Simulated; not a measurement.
# VSn: from a guess to a relaxed structure, part 2 of 4

The task: take a trial cell of VSn to zero force and stress.

DFT PBE, scalar-relativistic, plane waves, PAW. The steps go on from the part before.

### 3 Rough relaxation on the coarse mesh

Contents of input.yaml:

```yaml
crystal:
  lattice:
    - [0.0, 2.86762029, 2.86762029]
    - [2.86762029, 0.0, 2.86762029]
    - [2.86762029, 2.86762029, 0.0]
  atoms:
    - { symbol: V, position: [0.0, 0.0, 0.0], spin: 2.0 }
    - { symbol: Sn, position: [0.5, 0.5, 0.5] }
basis:
  ecutwfc: 420
kpoints:
  mp_grid: { grid: [6, 6, 6] }
hamiltonian:
  xc: pbe
scf:
  occupations: { method: gaussian, width: 0.1 }
  lower_state_search: "off"
output:
  forces: true
  stress: true
  eigenvalues: true
  populations: true
magnetization:
  spin_polarized: true
relax:
  adjacent_minimum: "off"
  f_tol: 0.04
  max_steps: 70
  cell: { stress_tol: 0.4 }
```

Started as:

```bash
dft run input.yaml --threads 1 --pin off --max-ram 2560MiB --backend cpu --events-out ev --progress --plain --runs-dir out
```

Log:

```text
Warning: RAYON_NUM_THREADS=1 ignored (pool sized by the plan → 1); use --threads N
Engine: dft, x86_64-unknown-linux-gnu
Pseudopotentials: kind: paw
Pseudopotential: V, paw, valence charge 13, recommended cutoff 420 eV (normal), V.paw
Pseudopotential: Sn, paw, valence charge 14, recommended cutoff 420 eV (normal), Sn.paw
Functional definition: PBE
  parameter kappa = 0.804
  parameter beta = 0.06672455060314922
  exchange = pbe_x(kappa = kappa, mu = beta*pi^2/3)
  correlation = pbe_c(beta = beta)
Crystal: 2 atoms, lattice volume = 47.162 Å³
Basis set: ecut = 420 eV, 941 PW (Γ), exchange–correlation on 60×60×60 points (8 copies of the dense FFT grid, shifted against one another)
Bands: 19, of which v1, the nominal top of the filled ones, is band 14 counted from 1 (13 counted from 0)
Symmetry: 48 space group operations
Space group: Fm-3m (ITA 225), of the structure as read, at distance tolerance 3.6e-5 Å
Magnetic group: BNS 225.116 (UNI 1618), of the structure as read, at distance tolerance 3.6e-5 Å
k-points: 16 of 216
Non-local potential: V, projectors of the file, l = 0: 3, l = 1: 2, l = 2: 3, l = 3: 1
Non-local potential: Sn, projectors of the file, l = 0: 2, l = 1: 2, l = 2: 2, l = 3: 2
PAW form: soft (Blöchl's): semilocal exchange-correlation on the pseudo side does not see the compensation charge
PAW one-centre angular grid: V, 590 points (default); XC on 64 Gauss nodes
PAW one-centre angular grid: Sn, 590 points (default); XC on 64 Gauss nodes
Initial density: superposition of atomic densities (chi_scale 0.1, normalization cell)
Starting moments: Σ|m| = 2 μB on 1 of 2 sites
Initial wavefunctions: pseudopotential atomic-orbital guess
Functional: x = pbe(κ = 0.804, μ = 0.2195149727645171), c = pbe(β = 0.06672455060314922)
iter 1 solved again at ethr=2.09e-3 eV; its pass at ethr=3.10e-3 eV (dr2=5.64e-1 eV) is discarded
SCF iter   1: F=—  HF=-8935.245436 eV  |F-HF|=—  |Δ(HF+E_count)|=         —  Δρ=2.56e-2 (↑1.37e-2 ↓2.56e-2)  dr2=5.65e-1  dr2_m=8.16e-2  M=1.853 μB ∫|m|=2.013 μB  β_m=1.00  ethr=2.09e-3  ⟨swp⟩=1.0  Hψ=3345  notcnv=0
preconditioner: auto → Kerker (q_TF=auto, 2.486 Å⁻¹)  [metal: Δε(μ)=0.047 eV  Ē_g=14.322 eV  σ=0.100 eV  W_gap=0.25  n_scr=14 (ndim 8)  ℏωp=23.6 eV  f_vac=0.000  D(μ)=5.08/eV (n_scr^D=64)]
spin=Collinear: Kerker preconditioning applied to the charge; magnetization (m = ρ↑ − ρ↓) channel mixes plain (no charge-response kernel on spin).
SCF iter   2: F=—  HF=-8935.346079 eV  |F-HF|=—  |Δ(HF+E_count)|=   1.01e-1  Δρ=1.27e-2 (↑1.27e-2 ↓9.60e-3)  dr2=6.42e-2  dr2_m=2.80e-2  M=1.591 μB ∫|m|=1.898 μB  β_m=0.30  ethr=2.09e-3  ⟨swp⟩=2.1  Hψ=884  notcnv=0
SCF iter   3: F=—  HF=-8935.344896 eV  |F-HF|=—  |Δ(HF+E_count)|=   1.18e-3  Δρ=8.63e-3 (↑8.63e-3 ↓8.58e-3)  dr2=3.56e-2  dr2_m=1.75e-2  M=1.567 μB ∫|m|=1.883 μB  β_m=0.30  ethr=2.38e-4  ⟨swp⟩=2.1  Hψ=886  notcnv=0  defer=6
SCF iter   4: F=—  HF=-8935.354922 eV  |F-HF|=—  |Δ(HF+E_count)|=   1.00e-2  Δρ=6.77e-3 (↑4.04e-3 ↓6.77e-3)  dr2=4.51e-3  dr2_m=1.19e-2  M=1.532 μB ∫|m|=1.858 μB  β_m=0.30  ethr=1.32e-4  ⟨swp⟩=2.0  Hψ=1118  notcnv=0  defer=6
SCF iter   5: F=—  HF=-8935.357050 eV  |F-HF|=—  |Δ(HF+E_count)|=   2.13e-3  Δρ=8.98e-3 (↑8.98e-3 ↓4.88e-3)  dr2=1.31e-2  dr2_m=2.04e-2  M=1.456 μB ∫|m|=1.790 μB  β_m=0.30  ethr=1.67e-5  ⟨swp⟩=2.0  Hψ=1165  notcnv=0  defer=6
SCF iter   6: F=—  HF=-8935.358829 eV  |F-HF|=—  |Δ(HF+E_count)|=   1.78e-3  Δρ=5.55e-3 (↑5.55e-3 ↓4.64e-3)  dr2=9.14e-4  dr2_m=1.12e-2  M=1.451 μB ∫|m|=1.781 μB  β_m=0.30  ethr=1.67e-5  ⟨swp⟩=2.4  Hψ=893  notcnv=0  defer=6
SCF iter   7: F=—  HF=-8935.360834 eV  |F-HF|=—  |Δ(HF+E_count)|=   2.01e-3  Δρ=4.39e-3 (↑3.38e-3 ↓4.39e-3)  dr2=6.08e-4  dr2_m=6.49e-3  M=1.445 μB ∫|m|=1.772 μB  β_m=0.30  ethr=3.39e-6  ⟨swp⟩=2.0  Hψ=839  notcnv=0  defer=6
SCF iter   8: F=—  HF=-8935.362119 eV  |F-HF|=—  |Δ(HF+E_count)|=   1.28e-3  Δρ=3.51e-3 (↑3.50e-3 ↓3.51e-3)  dr2=3.09e-6  dr2_m=5.31e-3  M=1.431 μB ∫|m|=1.754 μB  β_m=0.30  ethr=2.25e-6  ⟨swp⟩=1.7  Hψ=700  notcnv=0  defer=6
SCF iter   9: F=—  HF=-8935.363121 eV  |F-HF|=—  |Δ(HF+E_count)|=   1.00e-3  Δρ=3.07e-3 (↑3.07e-3 ↓2.88e-3)  dr2=1.79e-5  dr2_m=3.83e-3  M=1.423 μB ∫|m|=1.741 μB  β_m=0.30  ethr=1.14e-8  ⟨swp⟩=2.6  Hψ=1091  notcnv=0  defer=9
SCF iter  10: F=—  HF=-8935.363822 eV  |F-HF|=—  |Δ(HF+E_count)|=   7.00e-4  Δρ=2.47e-3 (↑2.39e-3 ↓2.47e-3)  dr2=6.34e-6  dr2_m=2.56e-3  M=1.418 μB ∫|m|=1.731 μB  β_m=0.30  ethr=1.14e-8  ⟨swp⟩=2.4  Hψ=1054  notcnv=0  defer=9
Mixer restart at iter 10: flushing history
spin-set hold released at iteration 10 (site moments contracting): the magnetisation degrees of freedom join the quasi-Newton model from the next iteration; the mixer history was flushed
SCF iter  11: F=—  HF=-8935.364303 eV  |F-HF|=—  |Δ(HF+E_count)|=   4.81e-4  Δρ=2.13e-3 (↑2.13e-3 ↓2.00e-3)  dr2=1.07e-5  dr2_m=1.84e-3  M=1.414 μB ∫|m|=1.722 μB  β_m=0.46  ethr=1.14e-8  ⟨swp⟩=2.4  Hψ=1079  notcnv=0  defer=9
SCF iter  12: F=—  HF=-8935.365360 eV  |F-HF|=—  |Δ(HF+E_count)|=   1.06e-3  Δρ=9.81e-4 (↑2.02e-4 ↓9.81e-4)  dr2=5.09e-4  dr2_m=1.17e-4  M=1.403 μB ∫|m|=1.695 μB  β_m=0.48  ethr=1.14e-8  ⟨swp⟩=3.0  Hψ=1253  notcnv=0  defer=9
SCF iter  13: F=—  HF=-8935.365421 eV  |F-HF|=—  |Δ(HF+E_count)|=   6.14e-5  Δρ=2.23e-4 (↑2.23e-4 ↓1.77e-4)  dr2=4.04e-6  dr2_m=1.65e-5  M=1.395 μB ∫|m|=1.679 μB  β_m=0.74  ethr=1.14e-8  ⟨swp⟩=2.6  Hψ=1130  notcnv=0  defer=9
SCF iter  14: F=—  HF=-8935.365441 eV  |F-HF|=—  |Δ(HF+E_count)|=   2.00e-5  Δρ=9.49e-5 (↑9.49e-5 ↓7.85e-5)  dr2=1.11e-6  dr2_m=3.06e-6  M=1.394 μB ∫|m|=1.675 μB  β_m=0.87  ethr=1.14e-8  ⟨swp⟩=2.1  Hψ=1037  notcnv=0  defer=9
SCF iter  15: F=—  HF=-8935.365446 eV  |F-HF|=—  |Δ(HF+E_count)|=   5.13e-6  Δρ=1.26e-5 (↑8.43e-6 ↓1.26e-5)  dr2=1.15e-7  dr2_m=3.39e-8  M=1.394 μB ∫|m|=1.672 μB  β_m=0.94  ethr=4.11e-9  ⟨swp⟩=2.2  Hψ=1040  notcnv=0  defer=9
iter 16 did not close the SCF: its close was put off until two iterations running show no level that it waits for move by more than its bar (scf_convergence_deferred on its scf_iter line)
SCF iter  16: F=-8935.365446 eV  HF=-8935.365446 eV  |F-HF|=9.90e-10  |Δ(HF+E_count)|=   5.45e-8  Δρ=3.18e-6 (↑2.39e-6 ↓3.18e-6)  dr2=9.12e-9  dr2_m=1.98e-9  M=1.393 μB ∫|m|=1.672 μB  β_m=0.97  ethr=3.70e-10  ⟨swp⟩=6.6  Hψ=2214  notcnv=0
iter 17 did not close the SCF: its close was put off until two iterations running show no level that it waits for move by more than its bar (scf_convergence_deferred on its scf_iter line)
SCF iter  17: F=-8935.365446 eV  HF=-8935.365446 eV  |F-HF|=2.91e-11  |Δ(HF+E_count)|=   5.93e-9  Δρ=8.06e-7 (↑8.06e-7 ↓3.80e-7)  dr2=3.04e-10  dr2_m=1.06e-10  M=1.394 μB ∫|m|=1.672 μB  β_m=0.98  ethr=3.38e-11  ⟨swp⟩=1.7  Hψ=1672  notcnv=0
SCF iter  18: F=-8935.365446 eV  HF=-8935.365446 eV  |F-HF|=3.46e-11  |Δ(HF+E_count)|=  1.95e-10  Δρ=2.53e-7 (↑2.53e-7 ↓1.17e-7)  dr2=4.54e-11  dr2_m=4.19e-12  M=1.394 μB ∫|m|=1.672 μB  ethr=1.13e-12  ⟨swp⟩=1.0  Hψ=1624  notcnv=0
SCF 1 converged in 18 iterations: F = -8935.365446 eV  dr2 = 4.54e-11
relax step   1: F+E_penalty+E_count = -8935.36544621 eV  Δ(F+E_penalty+E_count) = +0.000e0 eV  max|allowed force component| = 3.701e-29 eV/Å  Δτ_max = 0.0000 Å  P = -8.670 GPa  Ω = 47.162 Å³  (18 SCF iters, dr2 threshold 1.00e-7 eV, accepted)
Crystal: 2 atoms, lattice volume = 40.596 Å³
Basis set: ecut = 420 eV, 821 PW (Γ), exchange–correlation on 60×60×60 points (8 copies of the dense FFT grid, shifted against one another)
Initial density: handed on by an earlier stage of this run
Starting moments: Σ|m| = 2 μB on 1 of 2 sites; this step starts from the density that it was given
Initial wavefunctions: those handed on with the density
iter 1 solved again at ethr=1.02e-4 eV; its pass at ethr=3.10e-3 eV (dr2=2.75e-2 eV) is discarded
SCF iter   1: F=—  HF=-8935.548342 eV  |F-HF|=—  |Δ(HF+E_count)|=         —  Δρ=1.01e-2 (↑6.28e-3 ↓1.01e-2)  dr2=2.82e-2  dr2_m=2.24e-2  M=1.322 μB ∫|m|=1.522 μB  β_m=0.30  ethr=1.02e-4  ⟨swp⟩=1.0  Hψ=3285  notcnv=0
preconditioner: auto → Kerker (q_TF=auto, 2.549 Å⁻¹)  [metal: Δε(μ)=0.029 eV  Ē_g=15.233 eV  σ=0.100 eV  W_gap=0.16  n_scr=14 (ndim 8)  ℏωp=25.4 eV  f_vac=0.000  D(μ)=3.84/eV (n_scr^D=58)]
spin=Collinear: Kerker preconditioning applied to the charge; magnetization (m = ρ↑ − ρ↓) channel mixes plain (no charge-response kernel on spin).
SCF iter   2: F=—  HF=-8935.549458 eV  |F-HF|=—  |Δ(HF+E_count)|=   1.12e-3  Δρ=7.67e-3 (↑7.67e-3 ↓7.46e-3)  dr2=6.66e-3  dr2_m=1.98e-2  M=1.288 μB ∫|m|=1.482 μB  β_m=0.65  ethr=1.02e-4  ⟨swp⟩=1.9  Hψ=691  notcnv=0
SCF iter   3: F=—  HF=-8935.555483 eV  |F-HF|=—  |Δ(HF+E_count)|=   6.02e-3  Δρ=4.91e-3 (↑2.87e-3 ↓4.91e-3)  dr2=4.44e-3  dr2_m=5.23e-3  M=1.239 μB ∫|m|=1.422 μB  β_m=0.82  ethr=2.47e-5  ⟨swp⟩=2.0  Hψ=1150  notcnv=0
SCF iter   4: F=—  HF=-8935.558682 eV  |F-HF|=—  |Δ(HF+E_count)|=   3.20e-3  Δρ=2.05e-3 (↑2.05e-3 ↓6.34e-4)  dr2=3.32e-3  dr2_m=2.59e-4  M=1.160 μB ∫|m|=1.320 μB  β_m=0.85  ethr=1.64e-5  ⟨swp⟩=1.9  Hψ=724  notcnv=0
SCF iter   5: F=—  HF=-8935.558392 eV  |F-HF|=—  |Δ(HF+E_count)|=   2.91e-4  Δρ=3.19e-4 (↑3.19e-4 ↓1.78e-4)  dr2=3.85e-5  dr2_m=1.87e-5  M=1.164 μB ∫|m|=1.318 μB  β_m=0.86  ethr=1.23e-5  ⟨swp⟩=1.9  Hψ=652  notcnv=0
SCF iter   6: F=—  HF=-8935.558395 eV  |F-HF|=—  |Δ(HF+E_count)|=   3.46e-6  Δρ=1.35e-4 (↑5.14e-5 ↓1.35e-4)  dr2=1.29e-5  dr2_m=9.40e-7  M=1.163 μB ∫|m|=1.314 μB  β_m=0.93  ethr=1.43e-7  ⟨swp⟩=2.0  Hψ=924  notcnv=0
SCF iter   7: F=—  HF=-8935.558396 eV  |F-HF|=—  |Δ(HF+E_count)|=   8.99e-7  Δρ=4.12e-5 (↑4.12e-5 ↓2.82e-5)  dr2=8.15e-7  dr2_m=3.34e-7  M=1.161 μB ∫|m|=1.311 μB  β_m=0.92  ethr=4.79e-8  ⟨swp⟩=1.5  Hψ=674  notcnv=0
SCF iter   8: F=—  HF=-8935.558396 eV  |F-HF|=—  |Δ(HF+E_count)|=   2.59e-7  Δρ=3.53e-5 (↑3.53e-5 ↓1.37e-5)  dr2=9.73e-7  dr2_m=1.09e-7  M=1.160 μB ∫|m|=1.310 μB  β_m=0.96  ethr=7.41e-10  ⟨swp⟩=5.2  Hψ=2328  notcnv=0
SCF iter   9: F=-8935.558396 eV  HF=-8935.558396 eV  |F-HF|=3.78e-9  |Δ(HF+E_count)|=   4.13e-8  Δρ=2.87e-6 (↑2.87e-6 ↓2.49e-6)  dr2=2.44e-9  dr2_m=2.13e-9  M=1.160 μB ∫|m|=1.310 μB  ethr=7.41e-10  ⟨swp⟩=2.8  Hψ=1936  notcnv=0
SCF 2 converged in 9 iterations: F = -8935.558396 eV  dr2 = 2.44e-9
relax step   2: F+E_penalty+E_count = -8935.55839620 eV  Δ(F+E_penalty+E_count) = -1.929e-1 eV  max|allowed force component| = 2.278e-29 eV/Å  Δτ_max = 0.0000 Å  P = +0.849 GPa  Ω = 40.596 Å³  energy of the carried Pulay correction = +1.579e-3 eV  (9 SCF iters, dr2 threshold 2.00e-7 eV, accepted)
Crystal: 2 atoms, lattice volume = 41.106 Å³
iter 1 solved again at ethr=1.11e-6 eV; its pass at ethr=3.10e-3 eV (dr2=2.99e-4 eV) is discarded
SCF iter   1: F=—  HF=-8935.559153 eV  |F-HF|=—  |Δ(HF+E_count)|=         —  Δρ=9.57e-4 (↑5.16e-4 ↓9.57e-4)  dr2=3.16e-4  dr2_m=1.81e-4  M=1.167 μB ∫|m|=1.320 μB  β_m=0.30  ethr=1.11e-6  ⟨swp⟩=1.8  Hψ=3280  notcnv=0
preconditioner: auto → Kerker (q_TF=auto, 2.544 Å⁻¹)  [metal: Δε(μ)=0.016 eV  Ē_g=15.268 eV  σ=0.100 eV  W_gap=0.09  n_scr=14 (ndim 8)  ℏωp=25.2 eV  f_vac=0.000  D(μ)=3.92/eV (n_scr^D=58)]
spin=Collinear: Kerker preconditioning applied to the charge; magnetization (m = ρ↑ − ρ↓) channel mixes plain (no charge-response kernel on spin).
SCF iter   2: F=—  HF=-8935.559166 eV  |F-HF|=—  |Δ(HF+E_count)|=   1.28e-5  Δρ=7.41e-4 (↑7.41e-4 ↓6.72e-4)  dr2=4.98e-5  dr2_m=1.78e-4  M=1.171 μB ∫|m|=1.325 μB  β_m=0.60  ethr=1.11e-6  ⟨swp⟩=1.3  Hψ=621  notcnv=0
SCF iter   3: F=—  HF=-8935.559206 eV  |F-HF|=—  |Δ(HF+E_count)|=   4.05e-5  Δρ=4.41e-4 (↑4.26e-4 ↓4.41e-4)  dr2=1.70e-5  dr2_m=6.78e-5  M=1.175 μB ∫|m|=1.329 μB  β_m=0.55  ethr=1.85e-7  ⟨swp⟩=2.7  Hψ=999  notcnv=0
SCF iter   4: F=—  HF=-8935.559238 eV  |F-HF|=—  |Δ(HF+E_count)|=   3.20e-5  Δρ=2.70e-4 (↑2.70e-4 ↓1.45e-4)  dr2=8.17e-6  dr2_m=1.58e-5  M=1.181 μB ∫|m|=1.336 μB  β_m=0.85  ethr=6.29e-8  ⟨swp⟩=2.2  Hψ=761  notcnv=0
iter 5 did not close the SCF: its close was put off for a magnetic moment that had not settled (scf_convergence_deferred on its scf_iter line)
SCF iter   5: F=-8935.559246 eV  HF=-8935.559246 eV  |F-HF|=7.35e-8  |Δ(HF+E_count)|=   7.52e-6  Δρ=1.66e-5 (↑1.48e-5 ↓1.66e-5)  dr2=1.79e-7  dr2_m=4.93e-8  M=1.184 μB ∫|m|=1.340 μB  β_m=0.86  ethr=7.41e-10  ⟨swp⟩=4.2  Hψ=2953  notcnv=0
SCF iter   6: F=-8935.559246 eV  HF=-8935.559246 eV  |F-HF|=4.79e-8  |Δ(HF+E_count)|=   4.66e-8  Δρ=7.80e-6 (↑7.38e-6 ↓7.80e-6)  dr2=7.45e-8  dr2_m=1.23e-9  M=1.184 μB ∫|m|=1.341 μB  ethr=6.65e-10  ⟨swp⟩=2.7  Hψ=2117  notcnv=0
SCF 3 converged in 6 iterations: F = -8935.559246 eV  dr2 = 7.45e-8
relax step   3: F+E_penalty+E_count = -8935.55924602 eV  Δ(F+E_penalty+E_count) = -8.498e-4 eV  max|allowed force component| = 5.285e-29 eV/Å  Δτ_max = 0.0000 Å  P = -0.226 GPa  Ω = 41.106 Å³  energy of the carried Pulay correction = +1.448e-3 eV  (6 SCF iters, dr2 threshold 2.00e-7 eV, accepted)
Basis set: ecut = 420 eV, 821 PW (Γ), exchange–correlation on 54×54×54 points (8 copies of the dense FFT grid, shifted against one another)
Initial wavefunctions: pseudopotential atomic-orbital guess (no wavefunctions were taken with the density)
iter 1 solved again at ethr=1.53e-8 eV; its pass at ethr=3.10e-3 eV (dr2=4.13e-6 eV) is discarded
SCF iter   1: F=—  HF=-8935.557753 eV  |F-HF|=—  |Δ(HF+E_count)|=         —  Δρ=1.01e-4 (↑9.01e-5 ↓1.01e-4)  dr2=2.01e-6  dr2_m=9.46e-8  M=1.184 μB ∫|m|=1.341 μB  β_m=0.30  ethr=1.53e-8  ⟨swp⟩=4.0  Hψ=4198  notcnv=0
preconditioner: auto → Kerker (q_TF=auto, 2.544 Å⁻¹)  [metal: Δε(μ)=0.015 eV  Ē_g=15.262 eV  σ=0.100 eV  W_gap=0.08  n_scr=14 (ndim 8)  ℏωp=25.2 eV  f_vac=0.000  D(μ)=3.85/eV (n_scr^D=58)]
spin=Collinear: Kerker preconditioning applied to the charge; magnetization (m = ρ↑ − ρ↓) channel mixes plain (no charge-response kernel on spin).
SCF iter   2: F=—  HF=-8935.557756 eV  |F-HF|=—  |Δ(HF+E_count)|=   2.43e-6  Δρ=7.35e-5 (↑7.35e-5 ↓7.32e-5)  dr2=2.35e-6  dr2_m=1.11e-7  M=1.184 μB ∫|m|=1.341 μB  β_m=0.61  ethr=7.45e-9  ⟨swp⟩=2.2  Hψ=1013  notcnv=0
SCF iter   3: F=—  HF=-8935.557757 eV  |F-HF|=—  |Δ(HF+E_count)|=   1.47e-6  Δρ=2.83e-5 (↑2.83e-5 ↓2.63e-5)  dr2=3.34e-7  dr2_m=1.84e-8  M=1.184 μB ∫|m|=1.341 μB  β_m=0.64  ethr=7.45e-9  ⟨swp⟩=2.4  Hψ=1046  notcnv=0
SCF iter   4: F=—  HF=-8935.557757 eV  |F-HF|=—  |Δ(HF+E_count)|=   1.27e-7  Δρ=6.97e-6 (↑6.97e-6 ↓5.41e-6)  dr2=2.50e-8  dr2_m=4.25e-9  M=1.184 μB ∫|m|=1.341 μB  β_m=0.76  ethr=1.24e-9  ⟨swp⟩=2.0  Hψ=1010  notcnv=0
SCF iter   5: F=—  HF=-8935.557757 eV  |F-HF|=—  |Δ(HF+E_count)|=   1.37e-8  Δρ=6.15e-6 (↑6.15e-6 ↓1.43e-6)  dr2=2.54e-8  dr2_m=3.18e-9  M=1.184 μB ∫|m|=1.341 μB  β_m=0.88  ethr=9.26e-11  ⟨swp⟩=2.1  Hψ=900  notcnv=0
SCF iter   6: F=-8935.557757 eV  HF=-8935.557757 eV  |F-HF|=2.93e-10  |Δ(HF+E_count)|=   2.22e-9  Δρ=7.63e-7 (↑3.61e-7 ↓7.63e-7)  dr2=5.21e-10  dr2_m=1.82e-11  M=1.184 μB ∫|m|=1.341 μB  ethr=4.74e-12  ⟨swp⟩=3.6  Hψ=2007  notcnv=0
SCF 4 converged in 6 iterations: F = -8935.557757 eV  dr2 = 5.21e-10
relax step   4: F+E_penalty+E_count = -8935.55775736 eV  Δ(F+E_penalty+E_count) = +1.489e-3 eV  max|allowed force component| = 1.189e-28 eV/Å  Δτ_max = 0.0000 Å  P = -0.223 GPa  Ω = 41.106 Å³  stress off target by 2.23e-1 GPa  SCF on the basis re-selected at this cell (its energy is not comparable with the rows above)  (6 SCF iters)
basis re-selected at this cell: Δ(F+E_penalty+E_count) = +1.489e-3 eV, ΔP = +0.003 GPa vs the last step (what re-selecting the basis moved, of the pressure what is left beyond the Pulay correction that the steps carried, after the strain that the cell walked since its last selection, with what the two solves' SCF thresholds leave and, on support functions, any second-order correction that the steps lacked; it is no measure of the basis error at this ecutwfc). The dense FFT grid was sized anew with the basis: this SCF ran on 27×27×27 points, the steps before it on 30×30×30, so part of this shift can come from that change (see relax.cell in the input reference). This SCF's stress stands 2.23e-1 GPa from its target on what of the cell is left free (relax.cell.stress_tol is 4.00e-1 GPa) and its largest allowed force component is 1.19e-28 eV/Å (relax.f_tol is 4.00e-2 eV/Å): within both
SCF converged after 6 iterations
Magnetization: 1.1839 μB (14.0920 up, 12.9080 down)
Absolute magnetization: 1.3417 μB (∫|ρ↑−ρ↓|, with the PAW one-centre terms)
Spin contamination: 0.0292 ħ² per cell (⟨S²⟩ above its minimum at these occupations)
Per-site moments (μB) at R_I (Å): [(1.138852340014756, 1.1299209168033082), (-0.05257749795649543, 1.1299209168033082)]
Free energy (F): -8935.557757 eV
Harris-Foulkes:  -8935.557757 eV  (|F-HF|=2.93e-10)
Internal energy: -8935.538482 eV  (E = F + TS)
E sigma→0 (E₀):  -8935.548120 eV
Entropy (-TS):   -0.019276 eV (-9.638 meV/atom)
Fermi energy:    12.521447 eV
--- Per-component energies (eV) ---
  E_band       = -254.892382
  E_kinetic    = 522.977326
  E_local      = -1914.146180  (includes V_loc(G=0)·N_el)
  E_nonlocal   = -73.726306
  E_hartree    = 1014.423242
  E_xc         = -511.525556
  E_vxc        = -259.647948  (∫ρ·V_xc dr)
  E_paw        = -5252.927520  (= ΣΔE_a)
  E_vpaw       = -559.196927  (= ΣTr[D̂ρ^β])
  E_aug_tail   = 0.000273  (compensation charges beyond the density's cutoff)
  E_ewald      = -2720.613761
  E_smearing   = -0.019276  (= −TS)
  E_closure    = 0.000000  (closes the sum)
  Σ components = -8935.557757   (vs F -8935.557757, Δ=0.00e0)
--- Forces (eV/Å), atoms counted from 1 ---
  atom   1  V     -0.00000000     0.00000000     0.00000000
  atom   2  Sn     0.00000000    -0.00000000    -0.00000000
  max |Σ_I F_I| component: 2.34e-28 eV/Å
--- Stress (GPa, compression-positive) ---
       -0.223250      -0.000000      -0.000000
       -0.000000      -0.223250      -0.000000
       -0.000000      -0.000000      -0.223250
  P = ⅓ Tr σ = -0.2233 GPa (-2.233 kbar)
--- Band table (eV; the first three rows and the last of 32) ---
  k-point 0 ↑: bands = ["-52.2041", "-26.0725", "-26.0725", "-26.0725", "-8.4256", "-8.4256", "-8.3596", "-8.3596", "-8.3596", "2.4908", "11.8103", "11.8103", "11.8103", "12.3252", "12.3252", "16.1967", "16.1967", "16.1967", "20.7185"]
  k-point 1 ↑: bands = ["-52.2038", "-26.0776", "-26.0737", "-26.0737", "-8.4187", "-8.4187", "-8.3566", "-8.3510", "-8.3510", "2.9198", "11.2770", "11.6599", "11.6599", "12.1229", "12.1229", "14.5329", "16.8020", "16.8020", "20.0636"]
  k-point 2 ↑: bands = ["-52.2032", "-26.0878", "-26.0763", "-26.0763", "-8.4070", "-8.4070", "-8.3507", "-8.3316", "-8.3316", "4.1399", "9.2965", "10.9912", "10.9912", "12.3742", "12.3742", "13.2364", "17.8304", "17.8304", "18.8122"]
  k-point 15 ↓: bands = ["-51.0382", "-24.9358", "-24.9302", "-24.9293", "-8.4468", "-8.4117", "-8.3788", "-8.3370", "-8.3168", "5.8174", "9.3763", "10.5205", "10.9871", "13.7192", "13.9870", "14.0647", "14.0731", "14.6968", "19.7124"]
--- Relaxed structure (3 steps of the walk, 3 accepted, 1 SCFs on fresh bases) ---
  F+E_penalty+E_count = -8935.55775736 eV   max|allowed force component| = 1.189e-28 eV/Å   (the final SCF, on the basis selected at the relaxed cell)
  cell:  # Å, volume = 41.1057 Å³
    - [1.3439692791131589e-33, 2.7392022225534745, 2.7392022225534745]
    - [2.7392022225534745, 1.585934545238752e-33, 2.7392022225534745]
    - [2.7392022225534745, 2.7392022225534745, 1.6566449650605398e-34]
  atoms:
    - { symbol: V, position: [8.39515761166092e-36, -1.3292332885105613e-35, -7.695561144020147e-36] }
    - { symbol: Sn, position: [0.49999999999999994, 0.49999999999999994, 0.49999999999999994] }
--- Löwdin populations: 2 sites ---
  site symbol       q [e]    m [muB]
     0      V     12.4563     1.3428
     1     Sn     14.4468    -0.1679
  spilling = 0.003587 (of n_electrons = 27.000000)
```

It took 10 s on 1 thread of Intel Xeon Platinum 8259CL at 2.50GHz (Skylake/Cascade Lake), shared host; peak memory 0.38 GiB.

Relaxation path:

```
step  E - E(step 1) (eV/cell)  largest force component (eV/Å)  pressure (GPa)  volume (Å³)
   1                   0.0000                          0.0000           -8.67        47.16
   2                  -0.1930                          0.0000            0.85        40.60
   3                  -0.1938                          0.0000           -0.23        41.11
   4                  -0.1923                          0.0000           -0.22        41.11
```

Step 1 is the start. Step 4 repeats the geometry before it on a plane-wave basis chosen anew for that cell, so its energy need not be comparable with the rows above.

Lengths and angles in the start's conventional setting:

|  | before | after | change |
| --- | --- | --- | --- |
| a (Å) | 5.735 | 5.478 | -4.5 % |
| b (Å) | 5.735 | 5.478 | -4.5 % |
| c (Å) | 5.735 | 5.478 | -4.5 % |
| volume (Å³/atom) | 23.58 | 20.55 | -12.8 % |
| shortest distance (Å) | 2.868 | 2.739 | -4.5 % |
| space group (0.01 Å) | Fm-3m | Fm-3m | same |

Forces and stress were held to the start's 48 operations: a distortion of lower symmetry was not tested.

By site:

```csv
atom,moment in the atom's sphere (μB),Löwdin electrons
V1,1.14,12.46
Sn2,-0.05,14.45
```

(Part 2 of 4 ends here.)
